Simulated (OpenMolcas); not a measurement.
# Ni³⁺ among point charges: CASSCF and CASPT2 levels and susceptibility, part 2 of 2

How does a field of 5 point charges split the states of Ni³⁺, and what χT follows?

OpenMolcas 26.06; ANO-RCC-VDZP, DKH2, active space 7 electrons in 5 orbitals (3d), orbitals: per spin and parity. Surroundings: 5 point charges of -2 e arranged as a trigonal bipyramid (D3h), 1.79 Å from the ion, with the axial distance 1.897 Å. The steps go on from the part before.

**6. CASPT2: IPEA 0.25, imaginary shift 0.1 (closed shells correlated: 3s 3p)**

a.inp

```
>>> COPY JOB001 $Project.JobIph
&CASPT2
Multistate=10 1 2 3 4 5 6 7 8 9 10
NoMult
Frozen=5
IPEA=0.25
Imaginary=0.1
MaxIter=60
WThr=0.0 0.3 0.05
PrWF=0.5
NoMix
>>> COPY JOB002 $Project.JobIph
&CASPT2
Multistate=40 1 2 3 4 5 6 7 8 9 10 11 12 13 14 15 16 17 18 19 20 21 22
23 24 25 26 27 28 29 30 31 32 33 34 35 36 37 38 39 40
NoMult
Frozen=5
IPEA=0.25
Imaginary=0.1
MaxIter=60
WThr=0.0 0.3 0.05
PrWF=0.5
NoMix
```

What it wrote:

```text
Orbital specifications:
      -----------------------

      Symmetry species                           1
                                                 a
      Frozen orbitals                            5
      Inactive orbitals                          4
      Active orbitals                            5
      Secondary orbitals                        20
      Deleted orbitals                           0
      Number of basis functions                 34
Type of calculation                        SS-CASPT2
      Fock operator                              state-specific
      IPEA shift                                 0.25
      Real shift                                 0.00
      Imaginary shift                            0.10
      The input orbitals will be transformed to quasi-canonical
Reference energy:       -1525.6387741821
      E2 (Non-variational):      -0.3723582226
      Shift correction:          -0.0000887413
      E2 (Variational):          -0.3724469639
      Total energy:           -1526.0112211460
      Residual norm:              0.0000006090
      Reference weight:           0.95088
      Contributions to the CASPT2 correlation energy
      Active & Virtual Only:         -0.1496397565
      One Inactive Excited:          -0.1656021270
      Two Inactive Excited:          -0.0571163391
Reference energy:       -1525.6372410991
      E2 (Non-variational):      -0.3742786539
      Shift correction:          -0.0000918856
      E2 (Variational):          -0.3743705395
      Total energy:           -1526.0116116387
      Residual norm:              0.0000004278
      Reference weight:           0.95023
      Contributions to the CASPT2 correlation energy
      Active & Virtual Only:         -0.1507775369
      One Inactive Excited:          -0.1663005358
      Two Inactive Excited:          -0.0572005812
::    CASPT2 Root  1     Total energy:  -1526.01122115
::    CASPT2 Root  2     Total energy:  -1526.01161164
::    CASPT2 Root  3     Total energy:  -1526.01158476
::    CASPT2 Root  4     Total energy:  -1526.00416356
::    CASPT2 Root  5     Total energy:  -1526.00416366
::    CASPT2 Root  6     Total energy:  -1525.98355449
::    CASPT2 Root  7     Total energy:  -1525.98393538
::    CASPT2 Root  8     Total energy:  -1525.92428777
::    CASPT2 Root  9     Total energy:  -1525.91198274
::    CASPT2 Root 10     Total energy:  -1525.91198030
Orbital specifications:
      -----------------------

      Symmetry species                           1
                                                 a
      Frozen orbitals                            5
      Inactive orbitals                          4
      Active orbitals                            5
      Secondary orbitals                        20
      Deleted orbitals                           0
      Number of basis functions                 34
Type of calculation                        SS-CASPT2
      Fock operator                              state-specific
      IPEA shift                                 0.25
      Real shift                                 0.00
      Imaginary shift                            0.10
      The input orbitals will be transformed to quasi-canonical
Reference energy:       -1525.5415396193
      E2 (Non-variational):      -0.3784679217
      Shift correction:          -0.0000884990
      E2 (Variational):          -0.3785564207
      Total energy:           -1525.9200960400
      Residual norm:              0.0000002515
      Reference weight:           0.95030
      Contributions to the CASPT2 correlation energy
      Active & Virtual Only:         -0.1516184283
      One Inactive Excited:          -0.1680887472
      Two Inactive Excited:          -0.0587607462
Reference energy:       -1525.5415396163
      E2 (Non-variational):      -0.3784898644
      Shift correction:          -0.0000885335
      E2 (Variational):          -0.3785783979
      Total energy:           -1525.9201180141
      Residual norm:              0.0000002513
      Reference weight:           0.95029
      Contributions to the CASPT2 correlation energy
      Active & Virtual Only:         -0.1516193045
      One Inactive Excited:          -0.1681057965
      Two Inactive Excited:          -0.0587647634
::    CASPT2 Root  1     Total energy:  -1525.92009604
::    CASPT2 Root  2     Total energy:  -1525.92011801
::    CASPT2 Root  3     Total energy:  -1525.91641769
::    CASPT2 Root  4     Total energy:  -1525.91641790
::    CASPT2 Root  5     Total energy:  -1525.91575404
::    CASPT2 Root  6     Total energy:  -1525.91571560
::    CASPT2 Root  7     Total energy:  -1525.91557652
::    CASPT2 Root  8     Total energy:  -1525.91346764
::    CASPT2 Root  9     Total energy:  -1525.91347365
::    CASPT2 Root 10     Total energy:  -1525.89686664
::    CASPT2 Root 11     Total energy:  -1525.89686702
::    CASPT2 Root 12     Total energy:  -1525.89444860
::    CASPT2 Root 13     Total energy:  -1525.88483450
::    CASPT2 Root 14     Total energy:  -1525.88478944
::    CASPT2 Root 15     Total energy:  -1525.87950289
::    CASPT2 Root 16     Total energy:  -1525.87950642
::    CASPT2 Root 17     Total energy:  -1525.87685169
::    CASPT2 Root 18     Total energy:  -1525.87685678
::    CASPT2 Root 19     Total energy:  -1525.87990586
::    CASPT2 Root 20     Total energy:  -1525.87990516
::    CASPT2 Root 21     Total energy:  -1525.88023207
::    CASPT2 Root 22     Total energy:  -1525.86661321
::    CASPT2 Root 23     Total energy:  -1525.86661412
::    CASPT2 Root 24     Total energy:  -1525.87872248
::    CASPT2 Root 25     Total energy:  -1525.87583540
::    CASPT2 Root 26     Total energy:  -1525.87578753
::    CASPT2 Root 27     Total energy:  -1525.87373246
::    CASPT2 Root 28     Total energy:  -1525.87372775
::    CASPT2 Root 29     Total energy:  -1525.80242751
::    CASPT2 Root 30     Total energy:  -1525.80152826
```

This run: 4.7 s of run time, 1 thread of Arm Neoverse V1, shared host.

SS-CASPT2: lowest energy less the reference's lowest, -0.3728 hartree; reference weights 0.945 to 0.953.

States without spin-orbit coupling:

```
state  degeneracy  E (cm-1)  free-ion L (%)
  4A1           1         0         F (100)
  4A2           1         6         F (100)
  4A2           1        86         F (100)
   4E           2      1635          F (99)
   4E           2      6116         F (100)
  4A2           1     19165         P (100)
   2E           2     20083          G (83)
   2E           2     20893          G (94)
  2A2           1     21038          G (98)
  2A1           1     21047          G (98)
  2A1           1     21077          G (96)
   2E           2     21539          G (90)
   4E           2     21866          P (99)
   2E           2     25184          P (50)
  2A2           1     25714          H (56)
  2A1           1     27824          H (98)
  2A2           1     27834          H (98)
  2A2           1     28834          P (56)
   2E           2     28906          P (48)
   2E           2     28994          H (85)
  2A1           1     29166          D (96)
   2E           2     29576          H (90)
   2E           2     29805          D (91)
   2E           2     30261          D (91)
```

With spin-orbit coupling:

```tsv
E (cm-1)	Degeneracy	Label	2S+1	g
0	2	E3/2	4	0.00 0.00 11.99
640	2	E1/2	4	1.88 6.15 6.15
740	2	E1/2	4	0.03 0.03 8.01
890	2	E3/2	4	0.00 0.00 5.62
1480	2	E1/2	4	0.03 0.03 4.08
2240	2	E3/2	4	0.00 0.00 0.10
2320	2	E1/2	4	0.00 0.00 7.88
2910	2	E3/2	4	0.00 0.00 4.22
3020	2	E1/2	4	1.32 4.31 4.31
3600	2	E1/2	4	2.19 2.19 2.77
6550	2	E1/2	4	0.00 0.00 9.97
7190	2	E1/2	4	0.00 0.00 6.01
7720	2	E3/2	4	0.00 0.00 2.02
8130	2	E1/2	4	0.02 0.02 1.98
20140	2	E3/2	4	0.00 0.00 5.92
20220	2	E1/2	4	1.98 4.24 4.24
20610	2	E1/2	2	0.05 0.05 5.90
21400	2	E3/2	2	0.00 0.00 3.21
21490	2	E1/2	2	0.04 0.04 7.67
21860	2	E1/2	2	1.26 5.35 5.35
22070	2	E3/2	2	0.00 0.00 2.80
22450	2	E3/2	2	0.00 0.00 9.95
22640	2	E1/2	4	0.00 0.00 7.89
22680	2	E1/2	2	0.66 3.10 3.10
```

Powder χT (cm³ K/mol): 4.50 at 2 K, 4.50 at 5 K, 4.51 at 10 K, 4.53 at 20 K, 4.58 at 50 K, 4.66 at 100 K, 4.74 at 150 K, 4.80 at 200 K, 4.84 at 250 K, 4.87 at 300 K.

**7. The methods side by side**

A. CASSCF
B. SS-CASPT2, IPEA 0.25, imaginary shift 0.1 (closed shells correlated: 3s 3p)

```
method  ground state  first state of that spin (cm-1)  first gap with spin-orbit (cm-1)  χT at 300 K
     A           4A2                        4A1 336.5                             251.8         4.69
     B           4A1                        4A2 5.899                             640.8         4.87
```

**8. Outcome**

This closing draws on all 2 parts.

```
                                            quantity                                                                        value
                                              method  SS-CASPT2, IPEA 0.25, imaginary shift 0.1 (closed shells correlated: 3s 3p)
                              spin-free ground state                                              4A1, 1-fold in its orbital part
first state of the same spin within the active space                                                              4A2 at 5.9 cm⁻¹
                                        lowest level                                           2-fold E3/2, g = 0.00, 0.00, 11.99
                                          next level                                                                   640.8 cm⁻¹
                                         χT at 300 K                                                               4.87 cm³ K/mol
                           effective moment at 300 K                                                                      6.24 μB
```

Cost by method:

```csv
method,time of its own steps,time with the reference
A. CASSCF,11 s,11 s
"B. SS-CASPT2, IPEA 0.25, imaginary shift 0.1, +3s 3p",4.7 s,16 s
```

Times are of one thread on a shared host.

What this shows: The spin-free ground state (4A1) comes to 100 % from free-ion F terms and keeps the highest spin of the shell. χT at 300 K is 4.87, against 1.88 cm³ K/mol for the spin alone, so orbital moment adds to it. An active space of the d shell alone favours high spin; real ions in strong fields can be low spin. CASPT2 does not keep the components of a term degenerate, and the means are used. The field of point charges can differ much from that of real complexes. With metal d orbitals alone active, the gaps between spin states are rough; where two lie within a few thousand cm-1, their order is open. This is an electrostatic model: the charges have no orbitals.
